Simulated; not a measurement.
# C₃H₉B: a spread of methods and bases, part 2 of 2

Gaussian basis; the settings change from run to run. The steps go on from the part before.

### 6 PBE0/cc-pVTZ

Set apart from the defaults: multiplicity 3, atoms shaken by 0.03 Å, finite nuclei, D3(BJ) with three-body dispersion.

in.yaml

```yaml
crystal:
  periodic: [false, false, false]
  atoms:
    - {symbol: B, position_ang: [-1.119657, 1.732261, -0.667530]}
    - {symbol: C, position_ang: [-0.515664, 0.289119, -0.563898]}
    - {symbol: C, position_ang: [0.494583, 0.002819, 0.464122]}
    - {symbol: C, position_ang: [0.894591, -1.472753, 0.536972]}
    - {symbol: H, position_ang: [-1.809639, 2.075848, -1.531285]}
    - {symbol: H, position_ang: [-0.922998, 2.501952, 0.257422]}
    - {symbol: H, position_ang: [-0.240115, -0.139522, -1.561277]}
    - {symbol: H, position_ang: [-1.372410, -0.289480, -0.348509]}
    - {symbol: H, position_ang: [0.186689, 0.339906, 1.471664]}
    - {symbol: H, position_ang: [1.435046, 0.567010, 0.329315]}
    - {symbol: H, position_ang: [1.270341, -1.829486, -0.421337]}
    - {symbol: H, position_ang: [0.063919, -2.020784, 0.761818]}
    - {symbol: H, position_ang: [1.676422, -1.704318, 1.247315]}
basis:
  gaussian: {orbitals: cc-pVTZ, nuclear_model: gaussian}
magnetization: {spin_polarized: true, initial_magnetization: 2}
hamiltonian: {xc: {name: PBE0}, dispersion: d3bjatm}
```

Command:

```
$ dft run in.yaml --threads 2 --pin off --events-out ev --progress --plain --max-ram 4352MiB
```

The program printed:

```text
Functional definition: PBE0
  name "PBE0"
  cite "Adamo & Barone, J. Chem. Phys. 110, 6158 (1999) doi:10.1063/1.478522"
  cite "Perdew, Burke & Ernzerhof, Phys. Rev. Lett. 77, 3865 (1996) doi:10.1103/PhysRevLett.77.3865"
  parent pbe
  parameter a = 0.25
  parameter kappa = 0.804
  parameter beta = 0.06672455060314922
  exchange = (1 - a)*pbe_x(kappa = kappa, mu = beta*pi^2/3) + a*exact_x
  correlation = pbe_c(beta = beta)
1271 factors; their error is unknown
mean field evaluation 1: about -3914.8965 eV, gradient 4.4e1 eV
mean field evaluation 2: about -3903.0712 eV, gradient 6.2e1 eV
mean field evaluation 4: about -3924.4372 eV, gradient 3.2e0 eV
mean field evaluation 8: about -3924.5479 eV, gradient 5.4e-1 eV
mean field evaluation 16: about -3924.5567 eV, gradient 1.8e-2 eV
mean field evaluation 32: about -3924.5567 eV, gradient 1.2e-5 eV
mean field -3924.55672951 eV, -144.2247996493 hartree, gradient 1.2e-5 eV, S^2 2.006292; 2 other end points of the search recorded, 0 dependent functions left out
reference -3924.55676427 eV, -144.2248009268 hartree; 17, 15 occupied and 229, 231 virtual orbitals, 1271 factors
Total energy: -3924.74370204 eV, -144.2316707632 hartree
```

It took 15 s on 2 threads of Arm Neoverse V2, shared host; peak memory 0.7 GiB.

⟨S²⟩ 2.006.

### 7 PBE0/aug-cc-pVDZ

This run has atoms shaken by 0.15 Å, D4 dispersion.

in.yaml

```yaml
crystal:
  periodic: [false, false, false]
  atoms:
    - {symbol: B, position_ang: [-1.164436, 1.486506, -0.738171]}
    - {symbol: C, position_ang: [-0.722151, 0.249945, -0.584933]}
    - {symbol: C, position_ang: [0.561699, 0.100542, 0.472271]}
    - {symbol: C, position_ang: [0.803632, -1.552740, 0.636186]}
    - {symbol: H, position_ang: [-1.791781, 2.231329, -1.478785]}
    - {symbol: H, position_ang: [-0.722857, 2.660372, 0.312206]}
    - {symbol: H, position_ang: [-0.453655, -0.077668, -1.568707]}
    - {symbol: H, position_ang: [-1.419421, -0.387106, -0.300712]}
    - {symbol: H, position_ang: [0.341948, 0.455923, 1.468329]}
    - {symbol: H, position_ang: [1.564841, 0.526164, 0.391293]}
    - {symbol: H, position_ang: [1.088091, -2.246904, -0.502999]}
    - {symbol: H, position_ang: [-0.118567, -2.042144, 0.659439]}
    - {symbol: H, position_ang: [1.418198, -1.450669, 1.304971]}
basis:
  gaussian: {orbitals: aug-cc-pVDZ}
hamiltonian: {xc: {name: PBE0}, dispersion: d4}
output: {forces: true}
```

Launched as before.

The program printed, shortened:

```text
Functional definition: PBE0
  name "PBE0"
  cite "Adamo & Barone, J. Chem. Phys. 110, 6158 (1999) doi:10.1063/1.478522"
  cite "Perdew, Burke & Ernzerhof, Phys. Rev. Lett. 77, 3865 (1996) doi:10.1103/PhysRevLett.77.3865"
  parent pbe
[...]
1485 factors; their error is unknown
[...]
mean field -3923.22966580 eV, -144.1760309577 hartree, gradient 2.2e-5 eV, S^2 0.000000; 0 other end points of the search recorded, 0 dependent functions left out
[...]
reference -3923.22974805 eV, -144.1760339803 hartree; 16, 16 occupied and 157, 157 virtual orbitals, 1485 factors
Total energy: -3923.41624235 eV, -144.1828875195 hartree
Atom 0 at    -1.164436     1.486506    -0.738171 Å, force    -2.501451    13.337411     1.212906 eV/Å
Atom 1 at    -0.722151     0.249945    -0.584933 Å, force     8.741858    -4.437504     1.732825 eV/Å
[...]
Atom 3 at     0.803632    -1.552740     0.636186 Å, force    -5.516401     1.361450   -11.887284 eV/Å
Atom 4 at    -1.791781     2.231329    -1.478785 Å, force    -0.050149    -1.149269    -0.228863 eV/Å
Atom 5 at    -0.722857     2.660372     0.312206 Å, force    -0.718467    -2.431714    -1.744808 eV/Å
Atom 6 at    -0.453655    -0.077668    -1.568707 Å, force     0.591912    -0.711667    -1.042493 eV/Å
Atom 7 at    -1.419421    -0.387106    -0.300712 Å, force    -3.627539    -3.500885     1.695686 eV/Å
Atom 8 at     0.341948     0.455923     1.468329 Å, force    -1.116298     0.093314     0.523082 eV/Å
Atom 9 at     1.564841     0.526164     0.391293 Å, force    -0.110641     0.496104    -1.544182 eV/Å
Atom 10 at     1.088091    -2.246904    -0.502999 Å, force     0.288330     2.645041     3.265051 eV/Å
Atom 11 at    -0.118567    -2.042144     0.659439 Å, force    -1.743029    -0.716025     1.617938 eV/Å
Atom 12 at     1.418198    -1.450669     1.304971 Å, force     7.286907    -1.004352     7.949841 eV/Å
Dipole moment:    -0.005630    -0.413990    -0.079431 e Å
```

It took 4.9 s on 2 threads of Arm Neoverse V2, shared host.

Largest force 13.624 eV/Å, dipole 2.02 D.

### 8 BLYP/STO-3G

in.yaml

```yaml
crystal:
  periodic: [false, false, false]
  atoms:
    - {symbol: B, position_ang: [-1.103058, 1.727720, -0.635853]}
    - {symbol: C, position_ang: [-0.534061, 0.289542, -0.559598]}
    - {symbol: C, position_ang: [0.535439, -0.019635, 0.479932]}
    - {symbol: C, position_ang: [0.902525, -1.491916, 0.548444]}
    - {symbol: H, position_ang: [-1.801937, 2.048204, -1.555672]}
    - {symbol: H, position_ang: [-0.906329, 2.528881, 0.235575]}
    - {symbol: H, position_ang: [-0.237463, -0.067017, -1.555518]}
    - {symbol: H, position_ang: [-1.442913, -0.310389, -0.350769]}
    - {symbol: H, position_ang: [0.191562, 0.322993, 1.461614]}
    - {symbol: H, position_ang: [1.432002, 0.569597, 0.258583]}
    - {symbol: H, position_ang: [1.276385, -1.849357, -0.415478]}
    - {symbol: H, position_ang: [0.031903, -2.101813, 0.807394]}
    - {symbol: H, position_ang: [1.676345, -1.681710, 1.296144]}
basis:
  gaussian: {orbitals: STO-3G}
hamiltonian: {xc: {name: BLYP}}
```

The command is unchanged.

The program printed:

```text
Functional definition: BLYP
  name "BLYP"
  cite "Becke, Phys. Rev. A 38, 3098 (1988) doi:10.1103/PhysRevA.38.3098"
  cite "Lee, Yang & Parr, Phys. Rev. B 37, 785 (1988) doi:10.1103/PhysRevB.37.785"
  parameter beta = 0.0042
  parameter a = 0.04918
  parameter b = 0.132
  parameter c = 0.2533
  parameter d = 0.349
  exchange = b88_x(beta = beta)
  correlation = lyp_c(a = a, b = b, c = c, d = d)
399 factors; integrals over basis functions are off by at most 1.0e-4 eV
mean field evaluation 1: about -3883.5375 eV, gradient 7.7e0 eV
mean field evaluation 2: about -3883.5896 eV, gradient 6.2e0 eV
mean field evaluation 4: about -3883.7142 eV, gradient 2.9e-1 eV
mean field evaluation 8: about -3883.5705 eV, gradient 2.0e-3 eV
mean field -3883.57052654 eV, -142.7185844719 hartree, gradient 4.0e-5 eV, S^2 0.000000; 0 other end points of the search recorded, 0 dependent functions left out
reference -3883.57078466 eV, -142.7185939576 hartree; 16, 16 occupied and 13, 13 virtual orbitals, 399 factors
Total energy: -3883.57078466 eV, -142.7185939576 hartree
```

It took 0.55 s on 2 threads of Arm Neoverse V2, shared host.

### 9 PBE0-DH/cc-pVTZ-DK

This run has unrestricted orbitals, the search for lower states set to full.

in.yaml, as its differences from that of step 8:

```diff
@@ -17,3 +17,5 @@
 basis:
-  gaussian: {orbitals: STO-3G}
-hamiltonian: {xc: {name: BLYP}}
+  gaussian: {orbitals: cc-pVTZ-DK}
+magnetization: {spin_polarized: true, initial_magnetization: 0}
+hamiltonian: {xc: {name: PBE0-DH}}
+scf: {lower_state_search: full}
```

Launched as before.

The program printed, shortened:

```text
Functional definition: PBE0-DH
  name "PBE0-DH"
  cite "Brémond & Adamo, J. Chem. Phys. 135, 024106 (2011) doi:10.1063/1.3604569"
  cite "Perdew, Burke & Ernzerhof, Phys. Rev. Lett. 77, 3865 (1996) doi:10.1103/PhysRevLett.77.3865"
[...]
1368 factors; integrals over basis functions are off by at most 1.0e-3 eV
[...]
mean field -3928.99091199 eV, -144.3877528500 hartree, gradient 9.2e-6 eV, S^2 0.000000; 0 other end points of the search recorded, 0 dependent functions left out
4 core orbitals not correlated: weight in the atoms' cores, before any rotation towards them, 1.000 or more for the frozen orbitals, at most 0.000 for the correlated occupied ones
reference -3928.99093316 eV, -144.3877536279 hartree; 12, 12 occupied and 230, 230 virtual orbitals, 1368 factors
second order -21.10711545 eV of doubles, -0.00000000 eV of singles
Total energy: -3931.62932259 eV, -144.4847126511 hartree
Relativity: scalar
```

Wall time 10 s (2 threads of Arm Neoverse V2, shared host); peak memory 0.69 GiB.

⟨S²⟩ 0.000.

### 10 r2SCANh/6-31++G**

Options: charge +1, multiplicity 2, atoms shaken by 0.15 Å, D4 dispersion, the search for lower states set to full.

in.yaml

```yaml
crystal:
  periodic: [false, false, false]
  atoms:
    - {symbol: B, position_ang: [-1.122799, 1.766171, -0.676789]}
    - {symbol: C, position_ang: [-0.754731, 0.330340, -0.131029]}
    - {symbol: C, position_ang: [0.241768, -0.107127, 0.448660]}
    - {symbol: C, position_ang: [0.576734, -1.526119, 0.592088]}
    - {symbol: H, position_ang: [-2.039377, 2.420855, -1.622838]}
    - {symbol: H, position_ang: [-0.945762, 2.630587, 0.015091]}
    - {symbol: H, position_ang: [-0.333155, -0.025970, -1.604400]}
    - {symbol: H, position_ang: [-1.520863, -0.308067, -0.473684]}
    - {symbol: H, position_ang: [0.106436, 0.230076, 1.479903]}
    - {symbol: H, position_ang: [1.322195, 0.387685, 0.129968]}
    - {symbol: H, position_ang: [1.236998, -1.634077, -0.439392]}
    - {symbol: H, position_ang: [-0.202600, -2.101906, 0.703105]}
    - {symbol: H, position_ang: [1.407047, -1.434387, 1.146560]}
basis:
  gaussian: {orbitals: "6-31++G**"}
total_charge: 1
magnetization: {spin_polarized: true, initial_magnetization: 1}
hamiltonian: {xc: {name: r2SCANh}, dispersion: d4}
scf: {lower_state_search: full}
```

Launched as before.

The program printed, shortened:

```text
Functional definition: r2SCANh
  name "r2SCANh"
  cite "Bursch, Neugebauer, Ehlert & Grimme, J. Chem. Phys. 156, 134105 (2022) doi:10.1063/5.0086040"
  cite "Furness, Kaplan, Ning, Perdew & Sun, J. Phys. Chem. Lett. 11, 8208 (2020) doi:10.1021/acs.jpclett.0c02405"
  cite "Furness, Kaplan, Ning, Perdew & Sun, J. Phys. Chem. Lett. 11, 9248 (2020) doi:10.1021/acs.jpclett.0c03077"
  parent r2scan
[...]
1321 factors; their error is unknown
[...]
mean field -3915.38523526 eV, -143.8877534524 hartree, gradient 7.1e-5 eV, S^2 0.779230; 2 other end points of the search recorded, 0 dependent functions left out
reference -3915.38526869 eV, -143.8877546808 hartree; 16, 15 occupied and 114, 115 virtual orbitals, 1321 factors
Total energy: -3915.43659589 eV, -143.8896409207 hartree
```

Wall time 20 s (2 threads of Arm Neoverse V2, shared host); peak memory 0.49 GiB.

⟨S²⟩ 0.779.

### 11 All runs side by side

```tsv
level	charge	multiplicity	geometry	functions	energy (eV)	time
r2SCANh/aug-cc-pVDZ	0	1	relaxed	173	-3931.200	6.5 s
RPBE/def2-mTZVPP	0	1	relaxed	121	-3935.153	1.7 s
wPBEh/6-31G	1	2	scaled, point charge	54	-3910.094	4.1 s
wB97/6-31G*	1	2	relaxed	78	-3921.708	39 s
PBE0/cc-pVTZ	0	3	shaken	246	-3924.744	15 s
PBE0/aug-cc-pVDZ	0	1	shaken	173	-3923.416	4.9 s
BLYP/STO-3G	0	1	relaxed	29	-3883.571	0.55 s
PBE0-DH/cc-pVTZ-DK	0	1	relaxed	246	-3931.629	10 s
r2SCANh/6-31++G**	1	2	shaken	130	-3915.437	20 s
```

### 12 Outcome

What follows sums up all 2 parts.

| quantity | value |
| --- | --- |
| runs | 9 |
| quickest | BLYP/STO-3G, 0.55 s |
| slowest | wB97/6-31G*, 39 s |
| spread of total energies, same state and geometry | 51.6 eV |

In words: Run time spans a factor of 71, from BLYP/STO-3G to wB97/6-31G*. The jobs differ in tasks and options as well as level. Total energies at one charge and spin differ by 52 eV between levels, so only differences within one level mean anything. At the PBE0-D4/def2-TZVP geometry and in the same state, runs without warnings or point charges leave forces up to 0.31 eV/Å (RPBE/def2-mTZVPP), against 13.6 eV/Å where the atoms were moved.
